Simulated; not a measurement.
# Rb2PdBr6: a trial structure relaxed, part 2 of 2

Where does Rb2PdBr6 go from the start given, structure reported for this formula (Fm-3m, No. 225)?

DFT PBE, scalar-relativistic, plane waves, PAW. The steps go on from the part before.

## 4. Variant: n_extra_bands 1

The input, input.yaml:

```yaml
crystal:
  lattice:
    - [0.0, 5.3526662184, 5.3526662184]
    - [5.3526662184, 0.0, 5.3526662184]
    - [5.3526662184, 5.3526662184, 0.0]
  atoms:
    - { symbol: Rb, position: [0.25, 0.25, 0.25] }
    - { symbol: Rb, position: [0.75, 0.75, 0.75] }
    - { symbol: Pd, position: [0.0, 0.0, 0.0] }
    - { symbol: Br, position: [0.7657919985, 0.2342080015, 0.2342080015] }
    - { symbol: Br, position: [0.2342080015, 0.7657919985, 0.2342080015] }
    - { symbol: Br, position: [0.2342080015, 0.7657919985, 0.7657919985] }
    - { symbol: Br, position: [0.7657919985, 0.2342080015, 0.7657919985] }
    - { symbol: Br, position: [0.2342080015, 0.2342080015, 0.7657919985] }
    - { symbol: Br, position: [0.7657919985, 0.7657919985, 0.2342080015] }
basis:
  ecutwfc: 420
kpoints:
  mp_grid: { grid: [6, 6, 6] }
hamiltonian:
  xc: pbe
scf:
  occupations: { method: gaussian, width: 0.01 }
  n_extra_bands: 1
output:
  forces: true
  eigenvalues: true
  stress: true
```

Command:

```sh
$ dft run input.yaml --threads 1 --pin off --max-ram 2560MiB --backend cpu --events-out ev --progress --plain --runs-dir out
```

Output, cut to the lines that bear on the results:

```text
Warning: RAYON_NUM_THREADS=1 ignored (pool sized by the plan → 1); use --threads N
scf.n_extra_bands = 1 over 39 filled bands (N_el = 78.0): the run solves 40 bands
[...]
Pseudopotentials: kind: paw
Pseudopotential: Rb, paw, valence charge 9, recommended cutoff 420 eV (normal), Rb.paw
Pseudopotential: Pd, paw, valence charge 18, recommended cutoff 420 eV (normal), Pd.paw
Pseudopotential: Br, paw, valence charge 7, recommended cutoff 420 eV (normal), Br.paw
[...]
  atom   5  Br     0.00000000    -0.00029537     0.00000000
  atom   6  Br     0.00029537     0.00000000    -0.00000000
  atom   7  Br    -0.00000000     0.00029537     0.00000000
  atom   8  Br     0.00000000     0.00000000    -0.00029537
[...]
--- Stress (GPa, compression-positive) ---
        0.005332       0.000000       0.000000
        0.000000       0.005332      -0.000000
       -0.000000      -0.000000       0.005332
  P = ⅓ Tr σ = 0.0053 GPa (0.053 kbar)
--- Band table (eV; the first three rows and the last of 16) ---
[...]
```

Wall time 12 s (1 thread of Arm Neoverse V2, shared host); peak memory 0.56 GiB.

| run | ending | energy change | pressure (GPa) | gap (eV) | force (eV/Å) | cycles | time |
| --- | --- | --- | --- | --- | --- | --- | --- |
| step 3 | converged | 0 | 0.0 | 0.62 | 0.00 | - | 95 s |
| variant | converged | 0.0 meV/atom | 0.0 | 0.62 | 0.00 | 8 | 12 s |

The changed band count doesn't alter the result here (within 0.5 meV/atom).

## 5. Second relaxation

The input, input.yaml:

```yaml
crystal:
  lattice:
    - [0.0, 5.3526662184, 5.3526662184]
    - [5.3526662184, 0.0, 5.3526662184]
    - [5.3526662184, 5.3526662184, 0.0]
  atoms:
    - { symbol: Rb, position: [0.25, 0.25, 0.25] }
    - { symbol: Rb, position: [0.75, 0.75, 0.75] }
    - { symbol: Pd, position: [0.0, 0.0, 0.0] }
    - { symbol: Br, position: [0.7657919985, 0.2342080015, 0.2342080015] }
    - { symbol: Br, position: [0.2342080015, 0.7657919985, 0.2342080015] }
    - { symbol: Br, position: [0.2342080015, 0.7657919985, 0.7657919985] }
    - { symbol: Br, position: [0.7657919985, 0.2342080015, 0.7657919985] }
    - { symbol: Br, position: [0.2342080015, 0.2342080015, 0.7657919985] }
    - { symbol: Br, position: [0.7657919985, 0.7657919985, 0.2342080015] }
basis:
  ecutwfc: 420
kpoints:
  mp_grid: { grid: [6, 6, 6] }
hamiltonian:
  xc: pbe
scf:
  occupations: { method: gaussian, width: 0.02 }
output:
  forces: true
  stress: true
  eigenvalues: true
  write_density: true
  write_potential: true
  elf: true
  volumetric_format: npy
relax:
  adjacent_minimum: "off"
  f_tol: 0.01
  max_steps: 80
  cell: { stress_tol: 0.05 }
```

Command:

```sh
$ dft run input.yaml --threads 1 --pin off --max-ram 2560MiB --backend cpu --events-out ev --progress --plain --runs-dir out
```

Output:

```text
Warning: RAYON_NUM_THREADS=1 ignored (pool sized by the plan → 1); use --threads N
[... 10 set-up lines as earlier in the session ...]
Crystal: 9 atoms, lattice volume = 306.719 Å³
Basis set: ecut = 420 eV, 5985 PW (Γ), exchange–correlation on 108×108×108 points (8 copies of the dense FFT grid, shifted against one another)
Bands: 48, of which v1, the nominal top of the filled ones, is band 39 counted from 1 (38 counted from 0)
[... 1 set-up line as earlier in the session ...]
Space group: Fm-3m (ITA 225), of the structure as read, at distance tolerance 6.7e-5 Å
k-points: 16 of 216
[... 10 set-up lines as earlier in the session ...]
SCF iter   1: F=—  HF=-30215.551285 eV  |F-HF|=—  |Δ(HF+E_count)|=         —  Δρ=1.22e-3  dr2=7.78e-3  ethr=1.77e-3  ⟨swp⟩=10.6  Hψ=4221  notcnv=0  defer=1
preconditioner: auto → Resta (q_TF=auto, 2.172 Å⁻¹)  ε∞=3.5  [insulator: Δε(μ)=0.644 eV  Ē_g=10.947 eV  σ=0.020 eV  W_gap=1.00  n_scr=58 (ndim 8)  ℏωp=17.2 eV  f_vac=0.039  D(μ)=0.00/eV (n_scr^D=0)  ε∞_Penn≈3.5]
SCF iter   2: F=—  HF=-30215.556743 eV  |F-HF|=—  |Δ(HF+E_count)|=   5.46e-3  Δρ=1.35e-3  dr2=9.08e-3  ethr=9.97e-6  ⟨swp⟩=3.2  Hψ=1985  notcnv=0  defer=39
SCF iter   3: F=—  HF=-30215.555734 eV  |F-HF|=—  |Δ(HF+E_count)|=   1.01e-3  Δρ=3.80e-4  dr2=5.63e-4  ethr=9.97e-6  ⟨swp⟩=2.3  Hψ=1086  notcnv=0  defer=39
SCF iter   4: F=—  HF=-30215.555988 eV  |F-HF|=—  |Δ(HF+E_count)|=   2.54e-4  Δρ=1.23e-4  dr2=1.32e-4  ethr=7.22e-7  ⟨swp⟩=2.1  Hψ=1129  notcnv=0  defer=39
SCF iter   5: F=—  HF=-30215.556000 eV  |F-HF|=—  |Δ(HF+E_count)|=   1.20e-5  Δρ=7.39e-5  dr2=4.56e-5  ethr=1.69e-7  ⟨swp⟩=2.2  Hψ=1054  notcnv=0  defer=39
SCF iter   6: F=—  HF=-30215.555910 eV  |F-HF|=—  |Δ(HF+E_count)|=   8.94e-5  Δρ=2.29e-5  dr2=2.40e-6  ethr=5.84e-8  ⟨swp⟩=2.0  Hψ=986  notcnv=0  defer=39
SCF iter   7: F=—  HF=-30215.555911 eV  |F-HF|=—  |Δ(HF+E_count)|=   7.40e-7  Δρ=6.12e-6  dr2=3.63e-7  ethr=3.07e-9  ⟨swp⟩=2.0  Hψ=1050  notcnv=0  defer=39
SCF iter   8: F=-30215.555911 eV  HF=-30215.555911 eV  |F-HF|=7.14e-8  |Δ(HF+E_count)|=   3.29e-9  Δρ=2.97e-6  dr2=8.26e-8  ethr=1.28e-10  ⟨swp⟩=17.2  Hψ=6211  notcnv=0
SCF 1 converged in 8 iterations: F = -30215.555911 eV  dr2 = 8.26e-8
relax step   1: F+E_penalty+E_count = -30215.55591088 eV  Δ(F+E_penalty+E_count) = +0.000e0 eV  max|allowed force component| = 2.759e-4 eV/Å  Δτ_max = 0.0000 Å  P = +0.005 GPa  Ω = 306.719 Å³  (8 SCF iters, dr2 threshold 1.00e-7 eV, accepted)
[... 1 set-up line as earlier in the session ...]
Initial wavefunctions: pseudopotential atomic-orbital guess (no wavefunctions were taken with the density)
iter 1 solved again at ethr=2.75e-6 eV; its pass at ethr=3.10e-3 eV (dr2=2.14e-3 eV) is discarded
SCF iter   1: F=—  HF=-30215.555995 eV  |F-HF|=—  |Δ(HF+E_count)|=         —  Δρ=3.42e-6  dr2=1.32e-7  ethr=2.75e-6  ⟨swp⟩=4.0  Hψ=6392  notcnv=0
eigensolver tolerance schedule: the retry pair's looser diagonalisation over-reported the residual by 16170.26 of it (diagonalisation noise at an unbounded share of the residual, at the tolerance the schedule requests for it); recorded, not acted on — ethr = c·dr2/N_el stays at c = 1.0e-1
preconditioner: auto → Resta (q_TF=auto, 2.172 Å⁻¹)  ε∞=3.5  [insulator: Δε(μ)=0.618 eV  Ē_g=10.946 eV  σ=0.020 eV  W_gap=1.00  n_scr=58 (ndim 8)  ℏωp=17.2 eV  f_vac=0.038  D(μ)=0.00/eV (n_scr^D=0)  ε∞_Penn≈3.5]
SCF iter   2: F=—  HF=-30215.555911 eV  |F-HF|=—  |Δ(HF+E_count)|=   8.43e-5  Δρ=4.54e-6  dr2=7.99e-8  ethr=1.70e-10  ⟨swp⟩=3.8  Hψ=1944  notcnv=0
SCF iter   3: F=—  HF=-30215.555911 eV  |F-HF|=—  |Δ(HF+E_count)|=   1.04e-8  Δρ=1.01e-6  dr2=3.76e-9  ethr=1.02e-10  ⟨swp⟩=2.0  Hψ=970  notcnv=0
SCF iter   4: F=—  HF=-30215.555911 eV  |F-HF|=—  |Δ(HF+E_count)|=  1.60e-10  Δρ=3.98e-7  dr2=6.74e-10  ethr=4.83e-12  ⟨swp⟩=2.8  Hψ=1240  notcnv=0
SCF iter   5: F=-30215.555911 eV  HF=-30215.555911 eV  |F-HF|=5.82e-11  |Δ(HF+E_count)|=  2.07e-10  Δρ=1.07e-7  dr2=5.46e-11  ethr=1.00e-12  ⟨swp⟩=8.0  Hψ=4860  notcnv=0
SCF 2 converged in 5 iterations: F = -30215.555911 eV  dr2 = 5.46e-11
relax step   2: F+E_penalty+E_count = -30215.55591094 eV  Δ(F+E_penalty+E_count) = -5.817e-8 eV  max|allowed force component| = 3.455e-4 eV/Å  Δτ_max = 0.0000 Å  P = +0.005 GPa  Ω = 306.719 Å³  stress off target by 5.28e-3 GPa  SCF on the basis re-selected at this cell (its energy is not comparable with the rows above)  (5 SCF iters)
basis re-selected at this cell: Δ(F+E_penalty+E_count) = -5.817e-8 eV, ΔP = -0.000 GPa vs the last step (what re-selecting the basis moved, of the pressure what is left beyond the Pulay correction that the steps carried, after the strain that the cell walked since its last selection, with what the two solves' SCF thresholds leave and, on support functions, any second-order correction that the steps lacked; it is no measure of the basis error at this ecutwfc). This SCF's stress stands 5.28e-3 GPa from its target on what of the cell is left free (relax.cell.stress_tol is 5.00e-2 GPa) and its largest allowed force component is 3.46e-4 eV/Å (relax.f_tol is 1.00e-2 eV/Å): within both
SCF converged after 5 iterations
Free energy (F): -30215.555911 eV
Harris-Foulkes:  -30215.555911 eV  (|F-HF|=5.82e-11)
Internal energy: -30215.555911 eV  (E = F + TS)
E sigma→0 (E₀):  -30215.555911 eV
Fermi energy:    2.876018 eV
--- Per-component energies (eV) ---
  E_band       = -720.508870
  E_kinetic    = 1692.043170
  E_local      = -6993.386622  (includes V_loc(G=0)·N_el)
  E_nonlocal   = 982.960896
  E_hartree    = 2585.692597
  E_xc         = -2013.674392
  E_vxc        = -1102.760848  (∫ρ·V_xc dr)
  E_paw        = -22464.952980  (= ΣΔE_a)
  E_vpaw       = -470.750629  (= ΣTr[D̂ρ^β])
  E_aug_tail   = 0.000196  (compensation charges beyond the density's cutoff)
  E_ewald      = -4004.238777
  E_smearing   = -0.000000  (= −TS)
  E_closure    = -0.000000  (closes the sum)
  Σ components = -30215.555911   (vs F -30215.555911, Δ=0.00e0)
--- Forces (eV/Å), atoms counted from 1 ---
  atom   1  Rb    -0.00000000    -0.00000000    -0.00000000
  atom   2  Rb    -0.00000000    -0.00000000     0.00000000
  atom   3  Pd     0.00000000    -0.00000000     0.00000000
  atom   4  Br    -0.00034553    -0.00000000     0.00000000
  atom   5  Br     0.00000000    -0.00034553    -0.00000000
  atom   6  Br     0.00034553     0.00000000     0.00000000
  atom   7  Br    -0.00000000     0.00034553    -0.00000000
  atom   8  Br    -0.00000000     0.00000000    -0.00034553
  atom   9  Br    -0.00000000     0.00000000     0.00034553
  max |Σ_I F_I| component: 1.10e-17 eV/Å
--- Stress (GPa, compression-positive) ---
        0.005284       0.000000       0.000000
        0.000000       0.005284      -0.000000
        0.000000       0.000000       0.005284
  P = ⅓ Tr σ = 0.0053 GPa (0.053 kbar)
--- Band table (eV; the first three rows and the last of 16) ---
  k-point 0: bands = ["-82.3581", "-48.0386", "-48.0386", "-48.0386", "-22.4384", "-22.4363", "-11.3405", "-10.7645", "-10.7645", "-10.7645", "-10.6553", "-10.6553", "-6.5616", "-6.5616", "-6.5616", "-6.5285", "-6.5285", "-6.5285", "-1.6108", "-1.4678", "-1.4678", "-0.9096", "-0.9096", "-0.9096", "-0.0481", "-0.0481", "-0.0481", "1.5018", "1.5018", "1.5018", "1.7582", "1.7582", "1.7582", "2.1773", "2.1773", "2.1773", "2.5670", "2.5670", "2.5670", "4.0999", "4.0999", "7.1758", "8.1150", "8.4550", "8.6769", "8.6769", "9.2967", "9.2967"]
  k-point 1: bands = ["-82.3581", "-48.0386", "-48.0386", "-48.0386", "-22.4383", "-22.4364", "-11.3240", "-10.7898", "-10.7583", "-10.7583", "-10.6631", "-10.6631", "-6.5566", "-6.5566", "-6.5490", "-6.5279", "-6.5279", "-6.5220", "-1.5321", "-1.4951", "-1.4951", "-0.9118", "-0.8965", "-0.8965", "-0.1008", "0.0491", "0.0491", "1.4531", "1.4531", "1.4627", "1.7625", "1.7625", "1.7959", "1.9913", "2.1580", "2.1580", "2.4718", "2.4718", "2.5163", "4.0234", "4.0234", "7.4679", "8.3376", "8.6393", "8.8626", "8.8626", "9.3880", "9.5673"]
  k-point 2: bands = ["-82.3581", "-48.0386", "-48.0386", "-48.0386", "-22.4379", "-22.4368", "-11.2856", "-10.8457", "-10.7412", "-10.7412", "-10.6834", "-10.6834", "-6.5452", "-6.5452", "-6.5281", "-6.5281", "-6.5232", "-6.5096", "-1.5442", "-1.5442", "-1.3604", "-0.8968", "-0.8679", "-0.8679", "-0.2192", "0.2571", "0.2571", "1.3295", "1.3684", "1.3684", "1.6869", "1.7594", "1.7594", "1.8925", "2.1204", "2.1204", "2.2513", "2.2513", "2.3943", "3.8970", "3.8970", "8.1374", "8.8685", "8.9761", "9.3202", "9.3202", "9.6670", "10.0561"]
  k-point 15: bands = ["-82.3581", "-48.0386", "-48.0386", "-48.0386", "-22.4375", "-22.4371", "-11.2392", "-10.8343", "-10.7786", "-10.7775", "-10.7126", "-10.6657", "-6.5252", "-6.5219", "-6.5209", "-6.5182", "-6.5138", "-6.5091", "-1.7046", "-1.5190", "-1.0750", "-0.9447", "-0.8542", "-0.8077", "0.1547", "0.1781", "0.2943", "1.2487", "1.3178", "1.4349", "1.4617", "1.4872", "1.8529", "1.8537", "1.9598", "1.9785", "1.9998", "2.1160", "2.4151", "3.3833", "3.9639", "9.4104", "9.6136", "9.8237", "9.8707", "10.3022", "10.3088", "10.4150"]
--- Relaxed structure (1 steps of the walk, 1 accepted, 1 SCFs on fresh bases) ---
  F+E_penalty+E_count = -30215.55591094 eV   max|allowed force component| = 3.455e-4 eV/Å   (the final SCF, on the basis selected at the relaxed cell)
  cell:  # Å, volume = 306.7189 Å³
    - [0.0, 5.3526662184, 5.3526662184]
    - [5.3526662184, 0.0, 5.3526662184]
    - [5.3526662184, 5.3526662184, 0.0]
  atoms:
    - { symbol: Rb, position: [0.24999999999999997, 0.24999999999999997, 0.24999999999999997] }
    - { symbol: Rb, position: [0.7499999999999999, 0.7499999999999999, 0.7499999999999999] }
    - { symbol: Pd, position: [0.0, 0.0, 0.0] }
    - { symbol: Br, position: [0.7657919985, 0.23420800149999998, 0.23420800149999998] }
    - { symbol: Br, position: [0.23420800149999998, 0.7657919985, 0.23420800149999998] }
    - { symbol: Br, position: [0.23420800149999998, 0.7657919985, 0.7657919985000001] }
    - { symbol: Br, position: [0.7657919985, 0.23420800149999998, 0.7657919985000001] }
    - { symbol: Br, position: [0.2342080015, 0.2342080015, 0.7657919985] }
    - { symbol: Br, position: [0.7657919985, 0.7657919985, 0.23420800149999998] }
```

Run time: 33 s. Hardware: 1 thread of Arm Neoverse V2, shared host; peak memory 0.61 GiB.

Relaxation path:

| step | energy from step 1 (eV/cell) | largest force component (eV/Å) | pressure (GPa) | volume (Å³) |
| --- | --- | --- | --- | --- |
| 1 | 0.0000 | 0.0003 | 0.01 | 306.72 |
| 2 | 0.0000 | 0.0003 | 0.01 | 306.72 |

Step 1 is the start. Step 2 repeats the geometry before it on a plane-wave basis chosen anew for that cell, so its energy need not be comparable with the rows above.

Lengths and angles in the start's conventional setting:

|  | before | after | change |
| --- | --- | --- | --- |
| a (Å) | 10.705 | 10.705 | 0.0 % |
| b (Å) | 10.705 | 10.705 | 0.0 % |
| c (Å) | 10.705 | 10.705 | 0.0 % |
| volume (Å³/atom) | 34.08 | 34.08 | 0.0 % |
| shortest distance (Å) | 2.507 | 2.507 | 0.0 % |
| space group (0.01 Å) | Fm-3m | Fm-3m | same |

Forces and stress were held to the start's 48 operations: a distortion of lower symmetry was not tested.

Axes a, b and c in the maps are those of this run's conventional cell (a, b, c = 10.705, 10.705, 10.705 Å).

Density in a lattice plane of the grid's cell (edges 10.71 and 10.71 Å, at 0.000 of the third edge), which holds Pd and Br.

Ten even steps from ' ' (0.00 e/Å³) to '@' (13.83 e/Å³):
```
==::                                          ::
                                                
                                                
                                                
                                                
                                                
                                                
                                                
                      ::==::                    
                      **@@**                    
                      ::==::                    
                                                
                                                
                                                
                                                
                                                
                                                
                                                
==::                                          ::
@@**                                          **
```
Columns run along the first of these edges and rows up along the second, over one cell in 24 and 20 even steps from the bottom left corner. Atoms in the plane (fractional): Pd at (0.00, 0.00), Pd at (0.50, 0.50), Br at (0.23, 0.00), Br at (0.73, 0.50), Br at (0.27, 0.50), Br at (0.77, 0.00), Br at (0.00, 0.23), Br at (0.50, 0.73), Br at (0.00, 0.77), Br at (0.50, 0.27).

ELF in the same plane.

Values, 12 rows by 12 columns:
```
0.24 0.16 0.70 0.91 0.62 0.01 0.05 0.01 0.62 0.91 0.70 0.16
0.75 0.70 0.05 0.28 0.02 0.62 0.74 0.62 0.03 0.28 0.04 0.70
0.01 0.91 0.28 0.01 0.28 0.91 0.01 0.91 0.28 0.01 0.28 0.91
0.74 0.62 0.02 0.28 0.05 0.70 0.75 0.70 0.04 0.28 0.03 0.62
0.05 0.01 0.62 0.91 0.70 0.16 0.24 0.16 0.70 0.91 0.62 0.01
0.00 0.05 0.74 0.01 0.75 0.24 0.21 0.24 0.75 0.01 0.74 0.05
0.05 0.01 0.62 0.91 0.70 0.16 0.24 0.16 0.70 0.91 0.62 0.01
0.74 0.62 0.03 0.28 0.04 0.70 0.75 0.70 0.05 0.28 0.02 0.62
0.01 0.91 0.28 0.01 0.28 0.91 0.01 0.91 0.28 0.01 0.28 0.91
0.75 0.70 0.04 0.28 0.03 0.62 0.74 0.62 0.02 0.28 0.05 0.70
0.24 0.16 0.70 0.91 0.62 0.01 0.05 0.01 0.62 0.91 0.70 0.16
0.21 0.24 0.75 0.01 0.74 0.05 0.00 0.05 0.74 0.01 0.75 0.24
```
Columns run along the first of these edges and rows up along the second, over one cell in 12 and 12 even steps from the bottom left corner. Atoms in the plane (fractional): Pd at (0.00, 0.00), Pd at (0.50, 0.50), Br at (0.23, 0.00), Br at (0.73, 0.50), Br at (0.27, 0.50), Br at (0.77, 0.00), Br at (0.00, 0.23), Br at (0.50, 0.73), Br at (0.00, 0.77), Br at (0.50, 0.27).

Both are smooth fields of the valence electrons: close to the nuclei they are not physical.

Maxima of ELF outside the ion cores: 0.92 beside Br, off the lines to its neighbours, 0.8 Å from Br; 0.81 in the shell around Br, 0.9 Å from Br.

## 6. Results

The summary covers parts 1 to 2. Changes of volume or cell count from the first structure of part 1.

Formation energies count from the elements, computed with the same settings in runs not shown here.

| quantity | value |
| --- | --- |
| cell (conventional) | a = 10.705 Å, b = 10.705 Å, c = 10.705 Å, α = 90.00°, β = 90.00°, γ = 90.00° |
| space group | Fm-3m (No. 225) |
| volume | 34.08 Å³/atom |
| gap on the mesh | 0.62 eV |
| formation energy from the elements | -0.991 eV/atom |

The space group stayed Fm-3m, and from the first guess the volume went from 27.94 to 34.08 Å³/atom. With -0.99 eV/atom it lies under the elements, which doesn't yet make it stable against other compounds of them.

These are semilocal Kohn-Sham gaps, which aren't the measured quantity. Such gaps usually fall short of the measured ones.
